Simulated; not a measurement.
# AlGa3N4: S on a N site, part 2 of 3

Aim: put S on a N site into a supercell of AlGa3N4, relax it, and see where its spin, its levels and any extra charge sit.

DFT PBE, scalar-relativistic, plane waves, PAW.

## Step 4: The neutral defect

File input.yaml:

```yaml
crystal:
  lattice:
    - [8.943371, 0.0, 0.0]
    - [0.0, 8.943371, 0.0]
    - [0.0, 0.0, 8.943371]
  atoms:
    - { symbol: Al, position: [-0.0028339593, -0.0032424605, -0.0010217341] }
    - { symbol: Al, position: [-6.80973e-05, -0.0005131388, 0.5001077609] }
    - { symbol: Al, position: [-0.0009309746, 0.4998348151, -0.000246685] }
    - { symbol: Al, position: [-0.0028409378, 0.5006208976, 0.5028359153] }
    - { symbol: Al, position: [0.5002641399, -0.0013533395, -0.0002438672] }
    - { symbol: Al, position: [0.5010400761, -0.0032635958, 0.5028248671] }
    - { symbol: Al, position: [0.5189310976, 0.5184928136, -0.0189406167], spin: 0.2 }
    - { symbol: Al, position: [0.5002777643, 0.4998340406, 0.5009522064] }
    - { symbol: Ga, position: [0.2303566028, 0.2299506933, -0.0190713791], spin: 0.2 }
    - { symbol: Ga, position: [0.249950105, 0.2495114911, 0.5011913569] }
    - { symbol: Ga, position: [0.2501371149, 0.7506413428, -0.0001654774] }
    - { symbol: Ga, position: [0.2488972389, 0.7525056601, 0.5029736664] }
    - { symbol: Ga, position: [0.7510787725, 0.2497007455, -0.0001797893] }
    - { symbol: Ga, position: [0.7529317119, 0.2484685802, 0.502958457] }
    - { symbol: Ga, position: [0.7531332148, 0.752726592, -0.0014133606] }
    - { symbol: Ga, position: [0.7504385798, 0.7500156494, 0.5000904604] }
    - { symbol: Ga, position: [0.2499360957, -0.0016230553, 0.2500950251] }
    - { symbol: Ga, position: [0.2489037796, -0.0033513242, 0.7470889337] }
    - { symbol: Ga, position: [0.2303928447, 0.5186509653, 0.2696300886], spin: 0.2 }
    - { symbol: Ga, position: [0.2501246521, 0.499751867, 0.7489287367] }
    - { symbol: Ga, position: [0.7529008328, -0.0033496193, 0.2511296536] }
    - { symbol: Ga, position: [0.7504402358, -0.0005039822, 0.7495703798] }
    - { symbol: Ga, position: [0.7510502923, 0.4997515396, 0.24987595] }
    - { symbol: Ga, position: [0.7531496068, 0.5010466141, 0.7468895204] }
    - { symbol: Ga, position: [-0.0011777629, 0.2495116645, 0.2501087842] }
    - { symbol: Ga, position: [-0.002929472, 0.248470921, 0.7470630144] }
    - { symbol: Ga, position: [-0.0029428104, 0.7525117355, 0.251126255] }
    - { symbol: Ga, position: [-4.26688e-05, 0.750027121, 0.7495933841] }
    - { symbol: Ga, position: [0.5190528533, 0.2299756441, 0.2696130751], spin: 0.2 }
    - { symbol: Ga, position: [0.5001855088, 0.249695347, 0.7489299346] }
    - { symbol: Ga, position: [0.5001735334, 0.7506274995, 0.2498847371] }
    - { symbol: Ga, position: [0.5014611596, 0.7527267797, 0.7468871874] }
    - { symbol: S, position: [0.3758303947, 0.3754133499, 0.1241813316], spin: 0.2 }
    - { symbol: "N", position: [0.3779216586, 0.3774913391, 0.6219865255] }
    - { symbol: "N", position: [0.377926777, 0.8776033183, 0.1221123482] }
    - { symbol: "N", position: [0.3778512415, 0.8773459715, 0.6222475004] }
    - { symbol: "N", position: [0.8780363316, 0.3774894941, 0.1221181931] }
    - { symbol: "N", position: [0.8777534306, 0.3774323972, 0.6222491072] }
    - { symbol: "N", position: [0.8777571052, 0.8773584582, 0.1221883992] }
    - { symbol: "N", position: [0.8780126073, 0.8775717781, 0.6220144182] }
    - { symbol: "N", position: [0.3767816684, 0.1171142369, 0.3824724474] }
    - { symbol: "N", position: [0.3783576961, 0.118067673, 0.8739851882] }
    - { symbol: "N", position: [0.3783654145, 0.625622431, 0.3815618052] }
    - { symbol: "N", position: [0.3775835613, 0.6259577615, 0.873617611] }
    - { symbol: "N", position: [0.8781100012, 0.1214899842, 0.3781001375] }
    - { symbol: "N", position: [0.8776992337, 0.1215221359, 0.877572464] }
    - { symbol: "N", position: [0.8776611058, 0.6220052145, 0.3780556873] }
    - { symbol: "N", position: [0.8782912394, 0.6222724932, 0.8773545775] }
    - { symbol: "N", position: [0.1175496019, 0.3763584122, 0.3824801454] }
    - { symbol: "N", position: [0.118474881, 0.377943014, 0.8739672677] }
    - { symbol: "N", position: [0.1219327785, 0.8776743617, 0.3780962114] }
    - { symbol: "N", position: [0.1219664891, 0.8772790244, 0.8775968593] }
    - { symbol: "N", position: [0.6260499909, 0.3779371261, 0.3815420526] }
    - { symbol: "N", position: [0.626400909, 0.3771483495, 0.87361228] }
    - { symbol: "N", position: [0.622434428, 0.8772168961, 0.3780595578] }
    - { symbol: "N", position: [0.6226875435, 0.8778700087, 0.8773511347] }
    - { symbol: "N", position: [0.1175419711, 0.1171264673, 0.1232770683] }
    - { symbol: "N", position: [0.1219485701, 0.1215094971, 0.6218899652] }
    - { symbol: "N", position: [0.1184688084, 0.6256256325, 0.1216592476] }
    - { symbol: "N", position: [0.121936128, 0.6220165839, 0.6223362121] }
    - { symbol: "N", position: [0.6260477203, 0.1180659565, 0.1216509493] }
    - { symbol: "N", position: [0.6224443551, 0.1215043423, 0.6223334172] }
    - { symbol: "N", position: [0.626378028, 0.6259516942, 0.1224211585] }
    - { symbol: "N", position: [0.6226780566, 0.6222623287, 0.621747318] }
magnetization:
  spin_polarized: true
basis:
  ecutwfc: 420
  fft_grid_basis: typed
kpoints:
  mp_grid: { grid: [2, 2, 2] }
hamiltonian:
  xc: pbe
  pseudopotentials: { kind: paw }
scf:
  occupations: { method: gaussian, width: 0.05 }
output:
  forces: true
  stress: false
  eigenvalues: true
  bader: true
  write_density: true
  volumetric_format: npy
  populations: true
```

The run is started by

```bash
$ dft run input.yaml --threads 8 --pin off --max-ram 16384MiB --backend cpu --events-out ev --progress --plain --runs-dir out
```

Output, cut to the lines that bear on the results:

```text
Warning: RAYON_NUM_THREADS=8 ignored (pool sized by the plan → 8); use --threads N
[...]
Pseudopotentials: kind: paw
Pseudopotential: Al, paw, valence charge 3, recommended cutoff 420 eV (normal), Al.paw
Pseudopotential: Ga, paw, valence charge 13, recommended cutoff 420 eV (normal), Ga.paw
Pseudopotential: S, paw, valence charge 6, recommended cutoff 420 eV (normal), S.paw
Pseudopotential: N, paw, valence charge 5, recommended cutoff 420 eV (normal), N.paw
Functional definition: PBE
[...]
Crystal: 64 atoms, lattice volume = 715.326 Å³
[...]
WARN: the starting moments were not kept: the SCF closed with an absolute magnetisation of 3.1e-5 μB, where they sum to 1 μB in size (5 sites). That is at most 0.1 of that sum. Measured as dr2_m measures the in/out step, that magnetisation stands 1.5e-11 eV from none, at or under the [...]
    50      N     -1.7710     0.0087     0.0000
    51      N     -1.7727     0.0087     0.0000
    52      N     -1.7613     0.0089     0.0000
    53      N     -1.7911     0.0083     0.0000
    54      N     -1.7728     0.0087     0.0000
    55      N     -1.7713     0.0087     0.0000
    56      N     -1.7619     0.0089     0.0000
    57      N     -1.7711     0.0087     0.0000
    58      N     -1.7612     0.0089     0.0000
    59      N     -1.7727     0.0087     0.0000
    60      N     -1.7613     0.0089     0.0000
    61      N     -1.7727     0.0087     0.0000
    62      N     -1.7911     0.0083     0.0000
    63      N     -1.7713     0.0087     0.0000
  estimated error of the sums over rays = 6.1e-4 e
```

It took 5.1 min on 8 threads of Arm Neoverse N1, shared host; peak memory 8.5 GiB.

Density of the defect cell less that of the perfect one in a lattice plane of the grid's cell (edges 8.94 and 8.94 Å, at 0.375 of the third edge), which holds S and N.

Values in e/Å³, 12 rows by 12 columns:
```
 0.01 -0.02 -0.28 -0.06  0.01  0.01 -0.05 -0.31  0.02  0.01  0.00  0.00
 0.02  0.33  0.00 -0.01  0.01  0.00 -0.02  0.02  0.38  0.02  0.00  0.01
 0.00  0.02  0.01  0.00  0.00  0.00  0.00  0.01  0.02  0.01  0.01  0.00
 0.00  0.00  0.00  0.01 -0.01  0.00  0.00  0.00  0.00  0.01  0.02  0.02
 0.00  0.00  0.00  0.00  0.00  0.01  0.00  0.00  0.01  0.00  0.02  0.02
 0.01  0.04  0.01  0.00  0.00  0.00  0.00  0.01  0.02  0.00  0.00  0.00
 0.04  0.38 -0.05 -0.02  0.00  0.00 -0.02 -0.02  0.33  0.02  0.00  0.00
 0.01 -0.05 -0.35 -0.07  0.03  0.02 -0.06 -0.28  0.00  0.01  0.00  0.00
 0.00 -0.02 -0.07  0.01  0.08  0.08 -0.06 -0.06 -0.01  0.00  0.01  0.00
 0.00  0.00  0.03  0.08 -0.62 -0.87  0.07  0.01  0.01  0.00 -0.01  0.01
 0.00  0.00  0.02  0.08 -0.87 -1.15  0.08  0.01  0.00  0.00 -0.01  0.01
 0.00 -0.02 -0.06 -0.06  0.07  0.08  0.02 -0.05 -0.02  0.00  0.00  0.00
```
Columns run along the first of these edges and rows up along the second, over one cell in 12 and 12 even steps from the bottom left corner. Atoms in the plane (fractional): S at (0.38, 0.12), N at (0.38, 0.62), N at (0.88, 0.12), N at (0.88, 0.62), N at (0.12, 0.38), N at (0.12, 0.87), N at (0.63, 0.38), N at (0.63, 0.87).

## Step 5: Energy-resolved densities of the defect cell

input.yaml: that of step 4 with these lines changed.

```diff
@@ -12,5 +12,5 @@
     - { symbol: Al, position: [0.5010400761, -0.0032635958, 0.5028248671] }
-    - { symbol: Al, position: [0.5189310976, 0.5184928136, -0.0189406167], spin: 0.2 }
+    - { symbol: Al, position: [0.5189310976, 0.5184928136, -0.0189406167] }
     - { symbol: Al, position: [0.5002777643, 0.4998340406, 0.5009522064] }
-    - { symbol: Ga, position: [0.2303566028, 0.2299506933, -0.0190713791], spin: 0.2 }
+    - { symbol: Ga, position: [0.2303566028, 0.2299506933, -0.0190713791] }
     - { symbol: Ga, position: [0.249950105, 0.2495114911, 0.5011913569] }
@@ -24,3 +24,3 @@
     - { symbol: Ga, position: [0.2489037796, -0.0033513242, 0.7470889337] }
-    - { symbol: Ga, position: [0.2303928447, 0.5186509653, 0.2696300886], spin: 0.2 }
+    - { symbol: Ga, position: [0.2303928447, 0.5186509653, 0.2696300886] }
     - { symbol: Ga, position: [0.2501246521, 0.499751867, 0.7489287367] }
@@ -34,3 +34,3 @@
     - { symbol: Ga, position: [-4.26688e-05, 0.750027121, 0.7495933841] }
-    - { symbol: Ga, position: [0.5190528533, 0.2299756441, 0.2696130751], spin: 0.2 }
+    - { symbol: Ga, position: [0.5190528533, 0.2299756441, 0.2696130751] }
     - { symbol: Ga, position: [0.5001855088, 0.249695347, 0.7489299346] }
@@ -38,3 +38,3 @@
     - { symbol: Ga, position: [0.5014611596, 0.7527267797, 0.7468871874] }
-    - { symbol: S, position: [0.3758303947, 0.3754133499, 0.1241813316], spin: 0.2 }
+    - { symbol: S, position: [0.3758303947, 0.3754133499, 0.1241813316] }
     - { symbol: "N", position: [0.3779216586, 0.3774913391, 0.6219865255] }
@@ -82,2 +82,3 @@
   occupations: { method: gaussian, width: 0.05 }
+  n_extra_bands: 23
 output:
@@ -86,5 +87,20 @@
   eigenvalues: true
-  bader: true
-  write_density: true
+  bader: false
+  write_density: false
   volumetric_format: npy
   populations: true
+  band_densities:
+    - { e_range: [-0.25, 0.25] }
+    - { e_range: [-1.2, 0.0] }
+    - { e_range: [0.0, 1.2] }
+  dos:
+    e_range: [-30, 8]
+    de: 0.02
+    method: { smearing: { sigma: 0.03, scheme: gaussian } }
+    projected: { site_lists: { Al: [Al], Ga: [Ga], "N": ["N"], S: [S] } }
+checkpoint:
+  read: start.run
+  write: ck
+  compress: false
+  write_wavefunctions: false
+  write_every: 100000
```

The run is started by

```bash
$ dft run input.yaml --threads 8 --pin off --max-ram 16384MiB --backend cpu --events-out ev --progress --plain --runs-dir out
```

Output, cut to the lines that bear on the results:

```text
Warning: checkpoint.read: spin seed differs: saved 636adf8200ae…, current ec00cef56297…; the loaded state replaces the seed-built initial guess (but the starting_ns of a DFT+U solve that opens without the state's occupation matrices), so the run may converge into the producing seed's [...]
Warning: RAYON_NUM_THREADS=8 ignored (pool sized by the plan → 8); use --threads N
scf.n_extra_bands = 23 over 249 filled bands (N_el = 497.0): the run solves 272 bands
[...]
[... 2 set-up lines as earlier in the session ...]
[...]
    56      N      5.7968    -0.0000
    57      N      5.7979    -0.0000
    58      N      5.7966    -0.0000
    59      N      5.7981    -0.0000
    60      N      5.7966    -0.0000
    61      N      5.7981    -0.0000
    62      N      5.8076    -0.0000
    63      N      5.7987    -0.0000
  spilling = 0.002863 (of n_electrons = 497.000000)
--- Band densities, each state counted as filled ---
  window                                       electrons  max residual (eV)  cut levels
  e_range: [-0.25, 0.25]             1.000000 + 1.000000             5.0e-7           0
  e_range: [-1.2, 0]                 0.500000 + 0.500000             5.1e-7           0
  e_range: [0, 1.2]                  5.500000 + 5.500000             1.6e-6           0
```

Wall time 6.1 min (8 threads of Arm Neoverse N1, shared host); peak memory 9.8 GiB.

A state near the Fermi level.

The state is spread through the supercell, as for a shallow or band-like state: about 15 % lies on the atoms within 3.2 Å of the site, which are 10 % of all atoms. Its character is Ga 4p (35 %), N 2s (30 %) and N 2p (15 %). The perfect supercell's gap is 2.3 eV at this level.

(Continued in part 3 of 3.)
